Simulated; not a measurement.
**V3Pt: energies, forces and stress near the listed structure**

Aim: see how energy, forces, stress and gap of V3Pt answer to swapped elements, other functionals. Nothing is relaxed unless a step says so.

Program: an electronic-structure code. Level of theory: DFT PBEsol, scalar-relativistic, plane waves, PAW. These are calculated values, not measurements.

## Step 1: The starting structure

It takes space group Pm-3m (No. 221, cubic). The conventional cell has a = 3.918 Å, b = 3.918 Å, c = 3.918 Å, α = 90.00°, β = 90.00°, γ = 90.00°. Around V (site symmetry 4/mmm) lie 8 V at 2.77 Å and 4 Pt at 2.77 Å. Pt (site symmetry m-3m) is surrounded by 12 V at 2.77 Å.

Coordinates:

```
CELL_PARAMETERS angstrom
3.91800 0.00000 0.00000
0.00000 3.91800 0.00000
0.00000 0.00000 3.91800
ATOMIC_POSITIONS crystal
V 0.00000 0.50000 0.50000
V 0.50000 0.00000 0.50000
V 0.50000 0.50000 0.00000
Pt 0.00000 0.00000 0.00000
```

The structure comes from the Crystallography Open Database.

## Step 2: One element swapped, cell strained: Pt → Os, first probe

Against the listed cell: Os takes all sites of Pt, and lengths are scaled by 1.008 as a first guess of the size; strain xx, yy, zz, yz, xz, xy = -0.5, -0.5, -0.5, +0.0, +0.0, +0.0 %.

File input.yaml:

```yaml
crystal:
  lattice:
    - [3.9308862559, 0.0, 0.0]
    - [0.0, 3.9308862559, 0.0]
    - [0.0, 0.0, 3.9308862559]
  atoms:
    - { symbol: V, position: [0.0, 0.5, 0.5], spin: 2.0 }
    - { symbol: V, position: [0.5, 0.0, 0.5], spin: 2.0 }
    - { symbol: V, position: [0.5, 0.5, 0.0], spin: 2.0 }
    - { symbol: Os, position: [0.0, 0.0, 0.0] }
basis:
  ecutwfc: 420
kpoints:
  mp_grid: { grid: [4, 4, 4] }
hamiltonian:
  xc: pbesol
scf:
  occupations: { method: gaussian, width: 0.1 }
  lower_state_search: "off"
output:
  forces: true
  stress: true
  eigenvalues: true
  populations: true
magnetization:
  spin_polarized: true
```

The program printed, shortened:

```text
Warning: RAYON_NUM_THREADS=1 ignored (pool sized by the plan → 1); use --threads N
[...]
Pseudopotentials: kind: paw
Pseudopotential: V, paw, valence charge 13, recommended cutoff 420 eV (normal), V.paw
Pseudopotential: Os, paw, valence charge 16, recommended cutoff 420 eV (normal), Os.paw
Functional definition: PBEsol
[...]
Crystal: 4 atoms, lattice volume = 60.740 Å³
Basis set: ecut = 420 eV, 1213 PW (Γ), exchange–correlation on 54×54×54 points (8 copies of the dense FFT grid, shifted against one another)
Bands: 37, of which v1, the nominal top of the filled ones, is band 28 counted from 1 (27 counted from 0)
Symmetry: 48 space group operations
Space group: Pm-3m (ITA 221), of the structure as read, at distance tolerance 3.9e-5 Å
Magnetic group: BNS 221.92 (UNI 1594), of the structure as read, at distance tolerance 3.9e-5 Å
k-points: 10 of 64
[...]
Starting moments: Σ|m| = 6 μB on 3 of 4 sites
[...]
SCF iter   1: F=—  HF=-19907.783411 eV  |F-HF|=—  |Δ(HF+E_count)|=         —  Δρ=9.66e-2 (↑7.94e-2 ↓9.66e-2)  dr2=2.31e1  dr2_m=1.94e0  M=3.811 μB ∫|m|=4.108 μB  β_m=0.30  ethr=3.10e-3  ⟨swp⟩=3.5  Hψ=2215  notcnv=0
[...]
spin=Collinear: Kerker preconditioning applied to the charge; magnetization (m = ρ↑ − ρ↓) channel mixes plain (no charge-response kernel on spin).
[...]
spin-set hold released at iteration 7 (site moments contracting): the magnetisation degrees of freedom join the quasi-Newton model from the next iteration; the mixer history was flushed
[...]
SCF iter  19: F=-19906.141829 eV  HF=-19906.141829 eV  |F-HF|=1.13e-10  |Δ(HF+E_count)|=   1.33e-9  Δρ=3.46e-7 (↑3.46e-7 ↓1.93e-7)  dr2=1.36e-10  dr2_m=2.32e-11  M=1.017 μB ∫|m|=1.050 μB  ethr=7.11e-12  ⟨swp⟩=1.0  Hψ=1931  notcnv=0
[...]
SCF converged after 19 iterations
Magnetization: 1.0173 μB (28.0087 up, 26.9913 down)
Absolute magnetization: 1.0513 μB (∫|ρ↑−ρ↓|, with the PAW one-centre terms)
Spin contamination: 0.0079 ħ² per cell (⟨S²⟩ above its minimum at these occupations)
Per-site moments (μB) at R_I (Å): [(0.29753683296156325, 1.146566985143204), (0.2975368329615637, 1.146566985143204), (0.2975368329615632, 1.146566985143204), (-0.0036823379905173556, 1.146566985143204)]
Free energy (F): -19906.141829 eV
[...]
E sigma→0 (E₀):  -19906.122990 eV
Entropy (-TS):   -0.037678 eV (-9.420 meV/atom)
Fermi energy:    16.555985 eV
[...]
--- Forces (eV/Å), atoms counted from 1 ---
  atom   1  V      0.00000000    -0.00000000    -0.00000000
  atom   2  V      0.00000000    -0.00000000    -0.00000000
  atom   3  V      0.00000000     0.00000000     0.00000000
  atom   4  Os     0.00000000     0.00000000     0.00000000
[...]
--- Stress (GPa, compression-positive) ---
      -22.850694       0.000000      -0.000000
       -0.000000     -22.850694       0.000000
        0.000000       0.000000     -22.850694
  P = ⅓ Tr σ = -22.8507 GPa (-228.507 kbar)
--- Band table (eV; the first three rows and the last of 20) ---
[...]
--- Löwdin populations: 4 sites ---
  site symbol       q [e]    m [muB]
     0      V     12.7702     0.3376
     1      V     12.7702     0.3376
     2      V     12.7702     0.3376
     3     Os     16.0214    -0.0140
  spilling = 0.012145 (of n_electrons = 55.000000)
```

It took 5.8 s on 1 thread of an Arm CPU, shared host; peak memory 0.34 GiB.

Site by site:

| atom | moment in the atom's sphere (μB) | Löwdin electrons |
| --- | --- | --- |
| V1 | 0.30 | 12.77 |
| V2 | 0.30 | 12.77 |
| V3 | 0.30 | 12.77 |
| Os4 | 0.00 | 16.02 |

The Löwdin counts miss 0.67 of the 55 electrons, which the atomic orbitals do not span, so they are no charges.

## Step 3: Substitution of an element, cell strained: Pt → Os

File input.yaml:

```yaml
crystal:
  lattice:
    - [3.9308862559, 0.0, 0.0]
    - [0.0, 3.9308862559, 0.0]
    - [0.0, 0.0, 3.9308862559]
  atoms:
    - { symbol: V, position: [0.0, 0.5, 0.5], spin: 0.33 }
    - { symbol: V, position: [0.5, 0.0, 0.5], spin: 0.33 }
    - { symbol: V, position: [0.5, 0.5, 0.0], spin: 0.33 }
    - { symbol: Os, position: [0.0, 0.0, 0.0] }
basis:
  ecutwfc: 420
kpoints:
  mp_grid: { grid: [10, 10, 10] }
hamiltonian:
  xc: pbesol
scf:
  occupations: { method: gaussian, width: 0.1 }
output:
  forces: true
  stress: true
  eigenvalues: true
  populations: true
magnetization:
  spin_polarized: true
```

The program printed, shortened:

```text
Warning: RAYON_NUM_THREADS=1 ignored (pool sized by the plan → 1); use --threads N
[...]
[... 4 set-up lines as earlier in the session ...]
[...]
Crystal: 4 atoms, lattice volume = 60.740 Å³
Basis set: ecut = 420 eV, 1213 PW (Γ), exchange–correlation on 54×54×54 points (8 copies of the dense FFT grid, shifted against one another)
Bands: 34, of which v1, the nominal top of the filled ones, is band 28 counted from 1 (27 counted from 0)
[... 2 set-up lines as earlier in the session ...]
Magnetic group: BNS 221.92 (UNI 1594), of the structure as read, at distance tolerance 3.9e-5 Å
k-points: 56 of 1000
[...]
Starting moments: Σ|m| = 0.99 μB on 3 of 4 sites
[...]
WARN: the starting moments were not kept: the SCF closed with an absolute magnetisation of 8.8e-5 μB, where they sum to 0.99 μB in size (3 sites). That is at most 0.1 of that sum. Measured as dr2_m measures the in/out step, that magnetisation stands 1.6e-9 eV from none, at or under the [...]
Per-site moments (μB) at R_I (Å): [(2.5725901271212126e-5, 1.146566985143204), (2.5725901271345924e-5, 1.146566985143204), (2.5725901271235504e-5, 1.146566985143204), (1.6011706737731628e-6, 1.146566985143204)]
Free energy (F): -19906.139549 eV
[...]
E sigma→0 (E₀):  -19906.120325 eV
Entropy (-TS):   -0.038448 eV (-9.612 meV/atom)
Fermi energy:    16.531533 eV
[...]
--- Forces (eV/Å), atoms counted from 1 ---
  atom   1  V      0.00000000    -0.00000000    -0.00000000
  atom   2  V     -0.00000000    -0.00000000    -0.00000000
  atom   3  V     -0.00000000    -0.00000000     0.00000000
  atom   4  Os    -0.00000000    -0.00000000     0.00000000
[...]
--- Stress (GPa, compression-positive) ---
      -23.162290      -0.000000       0.000000
       -0.000000     -23.162290       0.000000
        0.000000      -0.000000     -23.162290
  P = ⅓ Tr σ = -23.1623 GPa (-231.623 kbar)
--- Band table (eV; the first three rows and the last of 112) ---
[...]
--- Löwdin populations: 4 sites ---
  site symbol       q [e]    m [muB]
     0      V     12.7645     0.0000
     1      V     12.7645     0.0000
     2      V     12.7645     0.0000
     3     Os     16.0291     0.0000
  spilling = 0.012316 (of n_electrons = 55.000000)
```

It took 48 s on 1 thread of an Arm CPU, shared host; peak memory 0.52 GiB.

Site by site:

| atom | Löwdin electrons |
| --- | --- |
| V1 | 12.76 |
| V2 | 12.76 |
| V3 | 12.76 |
| Os4 | 16.03 |

The Löwdin counts miss 0.68 of the 55 electrons, which the atomic orbitals do not span, so they are no charges.

## Step 4: Another functional, on a distorted cell: r2SCAN

Against the listed cell: strain xx, yy, zz, yz, xz, xy = -3.9, -3.9, -3.9, +0.0, +0.0, +0.0 %.

File input.yaml:

```yaml
crystal:
  lattice:
    - [3.76464948, 0.0, 0.0]
    - [0.0, 3.76464948, 0.0]
    - [0.0, 0.0, 3.76464948]
  atoms:
    - { symbol: V, position: [0.0, 0.5, 0.5], spin: 2.0 }
    - { symbol: V, position: [0.5, 0.0, 0.5], spin: 2.0 }
    - { symbol: V, position: [0.5, 0.5, 0.0], spin: 2.0 }
    - { symbol: Pt, position: [0.0, 0.0, 0.0] }
basis:
  ecutwfc: 500
kpoints:
  mp_grid: { grid: [12, 12, 12] }
hamiltonian:
  xc: r2scan
scf:
  occupations: { method: gaussian, width: 0.1 }
output:
  forces: true
  stress: true
  eigenvalues: true
  populations: true
magnetization:
  spin_polarized: true
```

The program printed:

```text
Warning: RAYON_NUM_THREADS=1 ignored (pool sized by the plan → 1); use --threads N
Engine: dft, aarch64-unknown-linux-gnu
[... 1 set-up line as earlier in the session ...]
Pseudopotential: V, paw, valence charge 13, recommended cutoff 500 eV (meta_gga), V.paw
Pseudopotential: Pt, paw, valence charge 18, recommended cutoff 500 eV (meta_gga), Pt.paw
Functional definition: r2SCAN
  parameter k0 = 0.174
  parameter k1 = 0.065
  parameter a1 = 4.9479
  exchange = r2scan_x(k0 = k0, k1 = k1, a1 = a1)
  correlation = r2scan_c
Crystal: 4 atoms, lattice volume = 53.355 Å³
Basis set: ecut = 500 eV, 1357 PW (Γ), exchange–correlation on 120×120×120 points (64 copies of the dense FFT grid, shifted against one another)
Bands: 38, of which v1, the nominal top of the filled ones, is band 29 counted from 1 (28 counted from 0)
[... 1 set-up line as earlier in the session ...]
Space group: Pm-3m (ITA 221), of the structure as read, at distance tolerance 3.8e-5 Å
Magnetic group: BNS 221.92 (UNI 1594), of the structure as read, at distance tolerance 3.8e-5 Å
k-points: 84 of 1728
Non-local potential: V, projectors of the file, l = 0: 3, l = 1: 2, l = 2: 3, l = 3: 1
Non-local potential: Pt, projectors of the file, l = 0: 3, l = 1: 2, l = 2: 2, l = 3: 1
PAW form: soft (Blöchl's): semilocal exchange-correlation on the pseudo side does not see the compensation charge
PAW frozen core: V, regenerated for the run's functional (the file was generated under x = pbe(κ = 0.804, μ = 0.2195149727645171), c = pbe(β = 0.06672455060314922))
PAW frozen core: Pt, regenerated for the run's functional (the file was generated under x = pbe(κ = 0.804, μ = 0.2195149727645171), c = pbe(β = 0.06672455060314922))
PAW one-centre angular grid: V, 590 points (default); XC on 160 Gauss nodes
PAW one-centre angular grid: Pt, 590 points (default); XC on 160 Gauss nodes
Initial density: superposition of atomic densities (chi_scale 0.1, normalization cell, long waves kept (reshape's long-wave potential 0.00 eV rms))
Starting moments: Σ|m| = 6 μB on 3 of 4 sites
Initial wavefunctions: pseudopotential atomic-orbital guess
Functional: x = r2scan, c = r2scan; τ floored in thin density (d = 2e-4 eV/Å³)
SCF iter   1: F=—  HF=-21289.733045 eV  |F-HF|=—  |Δ(HF+E_count)|=         —  Δρ=1.01e-1 (↑9.61e-2 ↓1.01e-1)  dr2=3.34e1  dr2_τ=4.10e-1  dr2_m=6.31e-1  M=4.135 μB ∫|m|=4.515 μB  β_m=0.97  ethr=3.10e-3  ⟨swp⟩=3.6  Hψ=19229  notcnv=0
Mixer restart at iter 1: flushing history
preconditioner: auto → Kerker (q_TF=auto, 2.759 Å⁻¹)  [metal: Δε(μ)=0.005 eV  Ē_g=5.680 eV  σ=0.100 eV  W_gap=0.03  n_scr=18 (ndim 8)  ℏωp=25.4 eV  f_vac=0.000  D(μ)=4.55/eV (n_scr^D=56)]
spin=Collinear: Kerker preconditioning applied to the charge; magnetization (m = ρ↑ − ρ↓) channel mixes plain (no charge-response kernel on spin).
SCF iter   2: F=—  HF=-21288.713568 eV  |F-HF|=—  |Δ(HF+E_count)|=    1.02e0  Δρ=4.62e-2 (↑4.13e-2 ↓4.62e-2)  dr2=6.99e0  dr2_τ=1.18e-1  dr2_m=5.36e-2  M=3.937 μB ∫|m|=4.159 μB  β_m=1.00  ethr=3.10e-3  ⟨swp⟩=2.2  Hψ=13154  notcnv=0  defer=364  κ⁻¹=1.0e0(r=1)
SCF iter   3: F=—  HF=-21288.629625 eV  |F-HF|=—  |Δ(HF+E_count)|=   8.39e-2  Δρ=1.61e-2 (↑1.60e-2 ↓1.61e-2)  dr2=6.51e-1  dr2_τ=3.92e-3  dr2_m=3.94e-3  M=3.883 μB ∫|m|=3.966 μB  β_m=1.00  ethr=3.10e-3  ⟨swp⟩=2.2  Hψ=11453  notcnv=0  defer=346  κ⁻¹=4.3e-2(r=2)
SCF iter   4: F=—  HF=-21288.757521 eV  |F-HF|=—  |Δ(HF+E_count)|=   1.28e-1  Δρ=1.13e-2 (↑1.13e-2 ↓9.87e-3)  dr2=2.12e-1  dr2_τ=1.85e-3  dr2_m=1.69e-3  M=3.802 μB ∫|m|=3.859 μB  β_m=1.00  ethr=1.14e-3  ⟨swp⟩=2.7  Hψ=10384  notcnv=0  defer=317  κ⁻¹=3.0e-3(r=3)
SCF iter   5: F=—  HF=-21289.029503 eV  |F-HF|=—  |Δ(HF+E_count)|=         —  Δρ=1.71e-2 (↑1.71e-2 ↓1.66e-2)  dr2=7.25e-2  dr2_τ=5.40e-3  dr2_m=1.25e-1  M=2.892 μB ∫|m|=2.959 μB  β_m=1.00  ethr=3.72e-4  ⟨swp⟩=2.3  Hψ=10425  notcnv=0  defer=310
Mixer restart at iter 5: flushing history
SCF iter   6: F=—  HF=-21289.347070 eV  |F-HF|=—  |Δ(HF+E_count)|=         —  Δρ=2.63e-2 (↑2.63e-2 ↓2.41e-2)  dr2=8.41e-2  dr2_τ=1.24e-2  dr2_m=2.97e-1  M=1.633 μB ∫|m|=1.746 μB  β_m=1.00  ethr=1.27e-4  ⟨swp⟩=2.1  Hψ=8712  notcnv=0  defer=301
Mixer restart at iter 6: flushing history
SCF iter   7: F=—  HF=-21289.040638 eV  |F-HF|=—  |Δ(HF+E_count)|=   3.06e-1  Δρ=2.49e-3 (↑1.96e-3 ↓2.49e-3)  dr2=1.34e-2  dr2_τ=1.97e-4  dr2_m=8.98e-4  M=1.659 μB ∫|m|=1.703 μB  β_m=1.00  ethr=8.77e-5  ⟨swp⟩=2.1  Hψ=12442  notcnv=0  defer=303
SCF iter   8: F=—  HF=-21289.042570 eV  |F-HF|=—  |Δ(HF+E_count)|=   1.93e-3  Δρ=1.93e-3 (↑1.65e-3 ↓1.93e-3)  dr2=9.24e-3  dr2_τ=6.08e-5  dr2_m=5.44e-4  M=1.624 μB ∫|m|=1.653 μB  β_m=1.00  ethr=2.35e-5  ⟨swp⟩=1.6  Hψ=7812  notcnv=0  defer=271  κ⁻¹=1.0e0(r=1)
SCF iter   9: F=—  HF=-21289.042650 eV  |F-HF|=—  |Δ(HF+E_count)|=   8.06e-5  Δρ=1.48e-3 (↑1.48e-3 ↓1.27e-3)  dr2=2.10e-3  dr2_τ=4.18e-5  dr2_m=6.78e-4  M=1.476 μB ∫|m|=1.493 μB  β_m=1.00  ethr=1.62e-5  ⟨swp⟩=2.0  Hψ=8379  notcnv=0  defer=282  κ⁻¹=6.9e-2(r=2)
SCF iter  10: F=—  HF=-21289.042448 eV  |F-HF|=—  |Δ(HF+E_count)|=   2.02e-4  Δρ=5.19e-4 (↑5.19e-4 ↓4.03e-4)  dr2=1.20e-4  dr2_τ=4.94e-6  dr2_m=5.59e-5  M=1.324 μB ∫|m|=1.342 μB  β_m=1.00  ethr=3.68e-6  ⟨swp⟩=2.5  Hψ=11264  notcnv=0  defer=289  κ⁻¹=2.3e-2(r=3)
SCF iter  11: F=—  HF=-21289.042323 eV  |F-HF|=—  |Δ(HF+E_count)|=   1.25e-4  Δρ=2.30e-4 (↑2.05e-4 ↓2.30e-4)  dr2=3.41e-5  dr2_τ=1.06e-6  dr2_m=2.02e-6  M=1.301 μB ∫|m|=1.319 μB  β_m=1.00  ethr=2.10e-7  ⟨swp⟩=2.0  Hψ=11039  notcnv=0  defer=287  κ⁻¹=2.7e-3(r=4)
SCF iter  12: F=—  HF=-21289.042552 eV  |F-HF|=—  |Δ(HF+E_count)|=   2.29e-4  Δρ=1.66e-4 (↑1.45e-4 ↓1.66e-4)  dr2=1.13e-5  dr2_τ=5.26e-7  dr2_m=5.24e-6  M=1.312 μB ∫|m|=1.327 μB  β_m=1.00  ethr=5.99e-8  ⟨swp⟩=2.0  Hψ=11073  notcnv=0  defer=286  κ⁻¹=5.0e-4(r=5)
SCF iter  13: F=—  HF=-21289.042709 eV  |F-HF|=—  |Δ(HF+E_count)|=   1.57e-4  Δρ=1.01e-4 (↑1.01e-4 ↓9.71e-5)  dr2=1.82e-6  dr2_τ=1.55e-7  dr2_m=4.05e-6  M=1.333 μB ∫|m|=1.348 μB  β_m=1.00  ethr=1.98e-8  ⟨swp⟩=2.0  Hψ=11078  notcnv=0  defer=284  κ⁻¹=5.5e-5(r=6)
Error: SIGTERM received: cancelled by the caller after 13 completed SCF iterations
```

Run time: 47 s. Hardware: 1 thread of an Arm CPU, shared host.

It was stopped at the time limit.

## Step 5: Summary of results

```
step                                                case  energy (meV/atom)  pressure (GPa)  largest force (eV/Å)  gap on the mesh (eV)
                                listed cell, run earlier                  0           -19.2                  0.00                  0.00
   3  substitution of an element, cell strained: Pt → Os                n/a           -23.2                  0.00                  0.00
   4     another functional, on a distorted cell: r2SCAN            timeout
```

Energies are counted from the listed cell, with the smearing taken to zero. Other atoms or functionals have another zero of energy (n/a). A gap of 0.00 means none on the mesh at this level.

In words: The listed cell carries -19.2 GPa and forces up to 0.00 eV/Å at this level, so it is not this functional's equilibrium. Spin-orbit coupling is left out for Os.
